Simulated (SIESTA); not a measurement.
The system is ZrIn.

```
In Zr
1.0
     1.61830    0.93433    5.12158
    -1.61830    0.93433    5.12158
     0.00000   -1.86865    5.12158
In Zr
1 1
Direct
  0.00000 0.00000 0.00000
  0.50000 0.50000 0.50000
```

The cell comes from a database or a generator and needn't be the stable form of this composition.

| Property | Result |
| --- | --- |
| Program | SIESTA 5.4.2 |
| Task | single point |
| Functional | PBE |
| Potentials or basis | PseudoDojo 0.4 standard (PBE files) |
| Basis | DZP (energy shift 0.003 Ry; two zetas on semicore shells) |
| Grid cutoff | 800 Ry |
| Energy shift | 0.003 Ry |
| k mesh | 10 × 10 × 10 |
| Occupations | fermi-dirac, width 0.05 eV |
| Spin | no spin polarisation |

On this cell: pressure 0.2 GPa; largest force under 0.003 eV/Å; band gap on the k mesh none (metal or under the smearing width).

The same run follows on a disturbed copy (atoms moved at random, drawn with an rms of 0.05 Å):

```xyz
2
Lattice="1.6183 0.9343 5.1216 -1.6183 0.9343 5.1216 0.0000 -1.8687 5.1216" Properties=species:S:1:pos:R:3 pbc="T T T"
In    0.0014   -0.0360    0.0202
Zr    0.0286   -0.0262    7.7036
```

Task: What does the disturbed cell give?

Result: The energy (extrapolated to zero smearing) moves by +0.3 meV/atom; pressure 0.2 GPa; largest force 0.043 eV/Å; band gap on the k mesh none (metal or under the smearing width).

Forces in eV/Å, atoms in the order of the input:
```
In   0.039  0.014  0.008
Zr  -0.039 -0.014 -0.008
```

Stress tensor (GPa, compression positive):
```
-0.02  0.00 -0.01
 0.00 -0.02 -0.01
-0.01 -0.01  0.67
```

Caveats: the basis of atomic orbitals isn't converged, which shifts pressures, moduli and gaps.

Of two timed runs behind this (PBE single point; inputs of 2 atoms), the shorter needed 6.4 min of wall time and the longer 6.7 min, on one thread of Arm Neoverse V2. Launch command of the longer: `siesta < ZrIn.fdf > ZrIn.out 2>&1`. The hosts were shared, so the times are rough.
